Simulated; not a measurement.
# InGaN₂: energy over the lattice constants a and c, part 2 of 2

A grid of calculations on InGaN2 (P3m1, No. 156; 4 atoms in the cell), to see where the energy is lowest and how it rises around there.

DFT PBE, scalar-relativistic, plane waves, PAW. Earlier steps stand in the parts before.

**8. Point (3.396 Å, 6.006 Å)**

File input.yaml:

```yaml
crystal:
  lattice:
    - [3.3964019741, 0.0, 0.0]
    - [-1.6982009871, 2.9413703911, 0.0]
    - [0.0, 0.0, 6.0059]
  atoms:
    - { symbol: In, position: [0.0, 0.0, 0.9977563084] }
    - { symbol: Ga, position: [0.6666666667, 0.3333333333, 0.4955191218] }
    - { symbol: "N", position: [0.6666666667, 0.3333333333, 0.145558828] }
    - { symbol: "N", position: [0.0, 0.0, 0.6027647418] }
basis:
  ecutwfc: 520.0
kpoints:
  mp_grid: { grid: [12, 12, 6] }
hamiltonian:
  xc: pbe
  pseudopotentials: { kind: paw, paw: { folder: soft_1 } }
scf:
  occupations: { method: gaussian, width: 0.03 }
output:
  forces: true
  stress: true
  eigenvalues: true
```

Run with:

```bash
$ dft run input.yaml --threads 1 --pin off --max-ram 2048MiB --backend cpu --events-out ev --progress --plain --runs-dir out
```

The program printed (excerpt; [...] marks lines left out):

```text
[...]
SCF converged after 9 iterations
Free energy (F): -10149.028687 eV
[...]
E sigma→0 (E₀):  -10149.028658 eV
Entropy (-TS):   -0.000058 eV (-0.015 meV/atom)
Fermi energy:    8.300229 eV
[...]
--- Forces (eV/Å), atoms counted from 1 ---
  atom   1  In     0.00000000     0.00000000    -0.13207727
  atom   2  Ga    -0.00000000     0.00000000    -0.33776336
  atom   3  N      0.00000000     0.00000000     0.34772820
  atom   4  N     -0.00000000     0.00000000     0.12212978
[...]
--- Stress (GPa, compression-positive) ---
       -3.372994      -0.000000      -0.000000
       -0.000000      -3.372994       0.000000
       -0.000000       0.000000     -18.669517
  P = ⅓ Tr σ = -8.4718 GPa (-84.718 kbar)
--- Band table (eV; the first three rows and the last of 100) ---
  k-point 0: bands = ["-6.3806", "-6.3447", "-5.5114", "-5.5114", "-5.3788", "-5.3788", "-5.3720", "-5.1806", "-5.1806", "-4.8540", "-4.8540", "-3.8499", "2.1665", "7.3717", "7.3717", "7.7772", "7.9137", "8.2951", "8.2951", "11.3738", "14.7861", "16.8978"]
[...]
```

Wall time 37 s (1 thread of Arm Neoverse N1, shared host); peak memory 0.46 GiB.

That is 73 meV/atom from the zero.

**9. The run at (3.447 Å, 5.116 Å)**

Changes to input.yaml since step 8:

```diff
@@ -2,5 +2,5 @@
   lattice:
-    - [3.3964019741, 0.0, 0.0]
-    - [-1.6982009871, 2.9413703911, 0.0]
-    - [0.0, 0.0, 6.0059]
+    - [3.4473, 0.0, 0.0]
+    - [-1.72365, 2.9854493745, 0.0]
+    - [0.0, 0.0, 5.1162]
   atoms:
```

Run with:

```bash
$ dft run input.yaml --threads 1 --pin off --max-ram 2048MiB --backend cpu --events-out ev --progress --plain --runs-dir out
```

The program printed (excerpt; [...] marks lines left out):

```text
Warning: RAYON_NUM_THREADS=1 ignored (pool sized by the plan → 1); use --threads N
[...]
[... 5 set-up lines as earlier in the session ...]
[...]
Crystal: 4 atoms, lattice volume = 52.655 Å³
Basis set: ecut = 520 eV, 1423 PW (Γ), exchange–correlation on 54×54×80 points (8 copies of the dense FFT grid, shifted against one another)
Bands: 22, of which v1, the nominal top of the filled ones, is band 18 counted from 1 (17 counted from 0)
[... 2 set-up lines as earlier in the session ...]
k-points: 100 of 864 (time reversal used)
[...]
SCF iter   1: F=—  HF=-10150.264268 eV  |F-HF|=—  |Δ(HF+E_count)|=         —  Δρ=9.64e-2  dr2=5.38e0  ethr=3.10e-3  ⟨swp⟩=5.2  Hψ=9816  notcnv=0
[...]
SCF iter   9: F=-10148.860380 eV  HF=-10148.860380 eV  |F-HF|=2.60e-8  |Δ(HF+E_count)|=   2.03e-6  Δρ=9.04e-6  dr2=4.29e-8  ethr=2.78e-10  ⟨swp⟩=4.3  Hψ=11404  notcnv=0
[...]
SCF converged after 9 iterations
Free energy (F): -10148.860380 eV
[...]
E sigma→0 (E₀):  -10148.860380 eV
Fermi energy:    10.270727 eV
[...]
--- Forces (eV/Å), atoms counted from 1 ---
  atom   1  In     0.00000000     0.00000000     1.74189644
  atom   2  Ga    -0.00000000     0.00000000     1.93755721
  atom   3  N     -0.00000000     0.00000000    -2.15511869
  atom   4  N      0.00000000     0.00000000    -1.52429942
[...]
--- Stress (GPa, compression-positive) ---
       -0.281042       0.000000      -0.000000
        0.000000      -0.281042       0.000000
        0.000000       0.000000      36.345103
  P = ⅓ Tr σ = 11.9277 GPa (119.277 kbar)
--- Band table (eV; the first three rows and the last of 100) ---
[... band rows left out ...]
[...]
```

Wall time 34 s (1 thread of Arm Neoverse N1, shared host); peak memory 0.44 GiB.

On the map this point reads 115 meV/atom.

**10. Grid point (3.447 Å, 6.006 Å)**

Changes to input.yaml since step 9:

```diff
@@ -4,3 +4,3 @@
     - [-1.72365, 2.9854493745, 0.0]
-    - [0.0, 0.0, 5.1162]
+    - [0.0, 0.0, 6.0059]
   atoms:
```

Run with:

```bash
$ dft run input.yaml --threads 1 --pin off --max-ram 2048MiB --backend cpu --events-out ev --progress --plain --runs-dir out
```

The program printed (excerpt; [...] marks lines left out):

```text
[...]
SCF converged after 9 iterations
Free energy (F): -10148.965760 eV
[...]
E sigma→0 (E₀):  -10148.965731 eV
Entropy (-TS):   -0.000058 eV (-0.014 meV/atom)
Fermi energy:    7.872466 eV
[...]
--- Forces (eV/Å), atoms counted from 1 ---
  atom   1  In     0.00000000    -0.00000000     0.05765164
  atom   2  Ga    -0.00000000    -0.00000000    -0.32781657
  atom   3  N      0.00000000     0.00000000     0.17017515
  atom   4  N      0.00000000    -0.00000000     0.10000998
[...]
--- Stress (GPa, compression-positive) ---
       -7.615272      -0.000000      -0.000000
        0.000000      -7.615272      -0.000000
       -0.000000      -0.000000     -19.173052
  P = ⅓ Tr σ = -11.4679 GPa (-114.679 kbar)
--- Band table (eV; the first three rows and the last of 100) ---
  k-point 0: bands = ["-6.6415", "-6.5586", "-5.9146", "-5.9146", "-5.7982", "-5.7982", "-5.7545", "-5.5415", "-5.5415", "-5.2514", "-5.2514", "-4.1829", "1.9371", "6.9626", "6.9626", "7.4017", "7.4479", "7.8677", "7.8677", "10.7491", "14.3325", "16.5039"]
[...]
```

Wall time 34 s (1 thread of Arm Neoverse N1, shared host); peak memory 0.42 GiB.

On the map this point reads 89 meV/atom.

**11. Grid point (3.447 Å, 5.561 Å)**

Changes to input.yaml since step 10:

```diff
@@ -4,3 +4,3 @@
     - [-1.72365, 2.9854493745, 0.0]
-    - [0.0, 0.0, 6.0059]
+    - [0.0, 0.0, 5.5610569433]
   atoms:
```

Run with:

```bash
$ dft run input.yaml --threads 1 --pin off --max-ram 2048MiB --backend cpu --events-out ev --progress --plain --runs-dir out
```

The program printed (excerpt; [...] marks lines left out):

```text
[...]
SCF converged after 9 iterations
Free energy (F): -10149.294246 eV
[...]
E sigma→0 (E₀):  -10149.294245 eV
Entropy (-TS):   -0.000001 eV (-0.000 meV/atom)
Fermi energy:    8.891886 eV
[...]
--- Forces (eV/Å), atoms counted from 1 ---
  atom   1  In     0.00000000    -0.00000000     0.23321203
  atom   2  Ga     0.00000000    -0.00000000     0.04225749
  atom   3  N      0.00000000     0.00000000    -0.21424824
  atom   4  N     -0.00000000    -0.00000000    -0.06121337
[...]
--- Stress (GPa, compression-positive) ---
       -5.014925       0.000000       0.000000
        0.000000      -5.014925      -0.000000
        0.000000      -0.000000      -1.476621
  P = ⅓ Tr σ = -3.8355 GPa (-38.355 kbar)
--- Band table (eV; the first three rows and the last of 100) ---
  k-point 0: bands = ["-6.0374", "-5.8863", "-4.8439", "-4.8439", "-4.7378", "-4.7174", "-4.7174", "-4.4658", "-4.4658", "-4.1449", "-4.1449", "-2.8008", "2.6615", "7.6962", "7.6962", "8.5611", "8.8281", "8.8281", "8.9510", "11.7983", "16.1948", "17.5307"]
[...]
```

It took 35 s on 1 thread of Arm Neoverse N1, shared host; peak memory 0.46 GiB.

On the map this point reads 7 meV/atom.

**12. Grid point (3.396 Å, 5.339 Å)**

Changes to input.yaml since step 11:

```diff
@@ -2,5 +2,5 @@
   lattice:
-    - [3.4473, 0.0, 0.0]
-    - [-1.72365, 2.9854493745, 0.0]
-    - [0.0, 0.0, 5.5610569433]
+    - [3.3964019741, 0.0, 0.0]
+    - [-1.6982009871, 2.9413703911, 0.0]
+    - [0.0, 0.0, 5.3386]
   atoms:
```

Run with:

```bash
$ dft run input.yaml --threads 1 --pin off --max-ram 2048MiB --backend cpu --events-out ev --progress --plain --runs-dir out
```

The program printed (excerpt; [...] marks lines left out):

```text
[...]
SCF converged after 9 iterations
Free energy (F): -10149.214785 eV
[...]
E sigma→0 (E₀):  -10149.214785 eV
Fermi energy:    10.086296 eV
[...]
--- Forces (eV/Å), atoms counted from 1 ---
  atom   1  In     0.00000000    -0.00000000     0.50385385
  atom   2  Ga     0.00000000    -0.00000000     0.67153324
  atom   3  N     -0.00000000     0.00000000    -0.68789838
  atom   4  N     -0.00000000     0.00000000    -0.48747792
[...]
--- Stress (GPa, compression-positive) ---
        2.443481      -0.000000       0.000000
       -0.000000       2.443481      -0.000000
        0.000000      -0.000000      16.352158
  P = ⅓ Tr σ = 7.0797 GPa (70.797 kbar)
--- Band table (eV; the first three rows and the last of 100) ---
  k-point 0: bands = ["-5.5479", "-5.1964", "-3.8189", "-3.8189", "-3.7594", "-3.6801", "-3.6801", "-3.4689", "-3.4689", "-3.0986", "-3.0986", "-1.6208", "3.3410", "8.5376", "8.5376", "9.6304", "9.8455", "9.8455", "10.3258", "13.0353", "17.7435", "18.7480"]
[...]
```

Run time: 33 s. Hardware: 1 thread of Arm Neoverse N1, shared host; peak memory 0.44 GiB.

Energy on the map's scale: 27 meV/atom.

**13. Variant: mp_grid.grid [6, 6, 3], mixing.algorithm broyden, mixing.beta 0.2, ecutwfc left out**

Changes to input.yaml since step 12:

```diff
@@ -10,6 +10,4 @@
     - { symbol: "N", position: [0.0, 0.0, 0.6027647418] }
-basis:
-  ecutwfc: 520.0
 kpoints:
-  mp_grid: { grid: [12, 12, 6] }
+  mp_grid: { grid: [6, 6, 3] }
 hamiltonian:
@@ -19,5 +17,6 @@
   occupations: { method: gaussian, width: 0.03 }
+  mixing: { algorithm: broyden, beta: 0.2 }
 output:
   forces: true
+  eigenvalues: true
   stress: true
-  eigenvalues: true
```

Run with:

```bash
$ dft run input.yaml --threads 1 --pin off --max-ram 2048MiB --backend cpu --events-out ev --progress --plain --runs-dir out
```

The program printed (excerpt; [...] marks lines left out):

```text
Warning: RAYON_NUM_THREADS=1 ignored (pool sized by the plan → 1); use --threads N
[...]
[... 5 set-up lines as earlier in the session ...]
[...]
Crystal: 4 atoms, lattice volume = 53.333 Å³
Basis set: ecut = 420 eV, 1085 PW (Γ), exchange–correlation on 48×48×72 points (8 copies of the dense FFT grid, shifted against one another)
Bands: 22, of which v1, the nominal top of the filled ones, is band 18 counted from 1 (17 counted from 0)
[... 2 set-up lines as earlier in the session ...]
k-points: 17 of 108 (time reversal used)
[...]
SCF converged after 13 iterations
Stability not checked: this state was not tested for a lower state beside it, because the mixer in use, unlike msr1, does not test its closes by its own steps (another_mixer; see scf.mixing.algorithm and scf.lower_state_search)
Free energy (F): -10149.198022 eV
[...]
E sigma→0 (E₀):  -10149.198022 eV
Fermi energy:    10.090662 eV
[...]
--- Forces (eV/Å), atoms counted from 1 ---
  atom   1  In     0.00000000    -0.00000000     0.50682674
  atom   2  Ga     0.00000000    -0.00000000     0.66625708
  atom   3  N     -0.00000000     0.00000000    -0.68701303
  atom   4  N      0.00000000     0.00000000    -0.48596608
[...]
--- Stress (GPa, compression-positive) ---
        2.398891      -0.000000       0.000000
       -0.000000       2.398891      -0.000000
        0.000000      -0.000000      16.257142
  P = ⅓ Tr σ = 7.0183 GPa (70.183 kbar)
--- Band table (eV; the first three rows and the last of 17) ---
[... band rows left out ...]
[...]
```

Run time: 6.2 s. Hardware: 1 thread of Arm Neoverse N1, shared host; peak memory 0.31 GiB.

```
    run     ending  energy change  pressure (GPa)  gap (eV)  force (eV/Å)  cycles   time
step 12  converged              0             7.1      0.48          0.69       9   33 s
variant  converged  +4.2 meV/atom             7.0      0.48          0.69      13  6.2 s
```

Changing the k-point mesh, mixing and cutoff moves the energy by +4.2 meV/atom. More than one kind of setting changed, and this run alone doesn't tell their shares apart. Cost: 13 SCF cycles against 9, 6.2 s against 33 s. The variant is not converged in its settings.

**14. Point (3.447 Å, 5.339 Å)**

Changes to input.yaml since step 12:

```diff
@@ -2,4 +2,4 @@
   lattice:
-    - [3.3964019741, 0.0, 0.0]
-    - [-1.6982009871, 2.9413703911, 0.0]
+    - [3.4473, 0.0, 0.0]
+    - [-1.72365, 2.9854493745, 0.0]
     - [0.0, 0.0, 5.3386]
```

Run with:

```bash
$ dft run input.yaml --threads 1 --pin off --max-ram 2048MiB --backend cpu --events-out ev --progress --plain --runs-dir out
```

The program printed (excerpt; [...] marks lines left out):

```text
Warning: RAYON_NUM_THREADS=1 ignored (pool sized by the plan → 1); use --threads N
[...]
[... 5 set-up lines as earlier in the session ...]
[...]
Crystal: 4 atoms, lattice volume = 54.943 Å³
Basis set: ecut = 520 eV, 1459 PW (Γ), exchange–correlation on 54×54×80 points (8 copies of the dense FFT grid, shifted against one another)
Bands: 22, of which v1, the nominal top of the filled ones, is band 18 counted from 1 (17 counted from 0)
[... 2 set-up lines as earlier in the session ...]
k-points: 100 of 864 (time reversal used)
[...]
SCF iter   1: F=—  HF=-10150.431253 eV  |F-HF|=—  |Δ(HF+E_count)|=         —  Δρ=8.94e-2  dr2=4.80e0  ethr=3.10e-3  ⟨swp⟩=5.2  Hψ=9823  notcnv=0
[...]
SCF iter   9: F=-10149.211107 eV  HF=-10149.211107 eV  |F-HF|=6.03e-9  |Δ(HF+E_count)|=   2.41e-7  Δρ=4.61e-6  dr2=1.16e-8  ethr=2.78e-10  ⟨swp⟩=5.2  Hψ=10159  notcnv=0
[...]
SCF converged after 9 iterations
Free energy (F): -10149.211107 eV
[...]
E sigma→0 (E₀):  -10149.211107 eV
Fermi energy:    9.561166 eV
[...]
--- Forces (eV/Å), atoms counted from 1 ---
  atom   1  In     0.00000000    -0.00000000     0.75266643
  atom   2  Ga     0.00000000    -0.00000000     0.72517436
  atom   3  N     -0.00000000    -0.00000000    -0.91414855
  atom   4  N     -0.00000000    -0.00000000    -0.56367891
[...]
--- Stress (GPa, compression-positive) ---
       -2.998548       0.000000      -0.000000
        0.000000      -2.998548      -0.000000
        0.000000      -0.000000      14.064965
  P = ⅓ Tr σ = 2.6893 GPa (26.893 kbar)
--- Band table (eV; the first three rows and the last of 100) ---
[... band rows left out ...]
[...]
```

Run time: 34 s. Hardware: 1 thread of Arm Neoverse N1, shared host; peak memory 0.44 GiB.

Energy on the map's scale: 28 meV/atom.

**15. The run at (3.447 Å, 5.784 Å)**

Changes to input.yaml since step 14:

```diff
@@ -4,3 +4,3 @@
     - [-1.72365, 2.9854493745, 0.0]
-    - [0.0, 0.0, 5.3386]
+    - [0.0, 0.0, 5.7835]
   atoms:
```

Run with:

```bash
$ dft run input.yaml --threads 1 --pin off --max-ram 2048MiB --backend cpu --events-out ev --progress --plain --runs-dir out
```

The program printed (excerpt; [...] marks lines left out):

```text
[...]
SCF converged after 9 iterations
Free energy (F): -10149.192542 eV
[...]
E sigma→0 (E₀):  -10149.192516 eV
Entropy (-TS):   -0.000051 eV (-0.013 meV/atom)
Fermi energy:    8.327438 eV
[...]
--- Forces (eV/Å), atoms counted from 1 ---
  atom   1  In     0.00000000    -0.00000000     0.03358077
  atom   2  Ga     0.00000000    -0.00000000    -0.26820653
  atom   3  N      0.00000000     0.00000000     0.10868957
  atom   4  N     -0.00000000    -0.00000000     0.12594199
[...]
--- Stress (GPa, compression-positive) ---
       -6.498807       0.000000       0.000000
        0.000000      -6.498807      -0.000000
        0.000000      -0.000000     -12.076514
  P = ⅓ Tr σ = -8.3580 GPa (-83.580 kbar)
--- Band table (eV; the first three rows and the last of 100) ---
  k-point 0: bands = ["-6.2980", "-6.2595", "-5.3941", "-5.3941", "-5.2707", "-5.2707", "-5.2681", "-5.0223", "-5.0223", "-4.7154", "-4.7154", "-3.5241", "2.2811", "7.3226", "7.3226", "7.9798", "8.1739", "8.3249", "8.3249", "11.2615", "15.2199", "17.0455"]
[...]
```

It took 36 s on 1 thread of Arm Neoverse N1, shared host; peak memory 0.46 GiB.

On the map this point reads 32 meV/atom.

**16. All points together**

25 points were computed. Energies in meV/atom, from the relaxed crystal:

```csv
"lattice constant c (Å) ↓, lattice constant a (and b) (Å) →",3.295,3.345,3.396,3.447,3.498
6.006,83,71,73,89,116
5.784,41,23,21,32,56
5.561,31,7,0,7,26
5.339,71,40,27,28,41
5.116,182,143,121,115,122
```

The band gap on the k-mesh (eV) at each point:

```
lattice constant c (Å) ↓, lattice constant a (and b) (Å) →  3.295  3.345  3.396  3.447  3.498
                                                     6.006   0.00   0.00   0.00   0.00   0.00
                                                     5.784   0.03   0.00   0.00   0.00   0.00
                                                     5.561   0.37   0.30   0.22   0.12   0.03
                                                     5.339   0.68   0.59   0.48   0.36   0.24
                                                     5.116   0.94   0.83   0.71   0.58   0.44
```

The largest force on an atom (eV/Å) at each point:

```
lattice constant c (Å) ↓, lattice constant a (and b) (Å) →  3.295  3.345  3.396  3.447  3.498
                                                     6.006   0.85   0.57   0.35   0.33   0.33
                                                     5.784   0.85   0.55   0.30   0.27   0.26
                                                     5.561   0.62   0.28   0.00   0.23   0.42
                                                     5.339   0.49   0.59   0.69   0.91   1.09
                                                     5.116   1.66   1.78   1.92   2.15   2.35
```

**17. What came out**

This closing draws on all 2 parts. Changes of volume or cell count from the first structure of part 1.

```
                                                                                                               quantity                                                                               value
                                                                                                           relaxed cell          a = 3.396 Å, b = 3.396 Å, c = 5.561 Å, α = 90.00°, β = 90.00°, γ = 120.00°
                                                                                                   space group (0.01 Å)                                                                      P3m1 (No. 156)
                                                                                                                 volume                                                                       13.89 Å³/atom
                                                                                                           lowest point                                                      (3.396 Å, 5.561 Å), 0 meV/atom
                                                                                                 highest computed point                                   (3.295 Å, 5.116 Å), 182 meV/atom above the lowest
                                                                                            band gap on the k-mesh (eV)  0.00 at (3.295 Å, 6.006 Å) to 0.94 at (3.295 Å, 5.116 Å); 0.22 at the lowest point
                                                                                        largest force on an atom (eV/Å)  0.00 at (3.396 Å, 5.561 Å) to 2.35 at (3.498 Å, 5.116 Å); 0.00 at the lowest point
                                                                                                    time for all points                                                     15 min on 1 thread, shared host
                                                                        step 5, run with dispersion d4 (against step 4)                             -335.6 meV/atom; the pressure goes from 0.0 to -4.0 GPa
step 13, run with mp_grid.grid [6, 6, 3], mixing.algorithm broyden, mixing.beta 0.2, ecutwfc left out (against step 12)                                                                       +4.2 meV/atom
```

In words: The volume hardly moved (+0.0 %). The lowest computed point is at (3.396 Å, 5.561 Å), which is the relaxed crystal itself. The grid shows no other well, apart from its symmetry copies. The highest computed point, (3.295 Å, 5.116 Å), lies 182 meV/atom above the lowest. Round the minimum the valley is somewhat tilted: raising lattice constant a (and b) shifts the best value of lattice constant c downwards (coupling k₁₂/√(k₁₁k₂₂) about 0.2). The gap closes in part of the range. Spin polarisation is off in the runs that give these values; a magnetic solution could lie lower.

These are semilocal Kohn-Sham gaps, which aren't the measured quantity. Such gaps usually fall short of the measured ones.
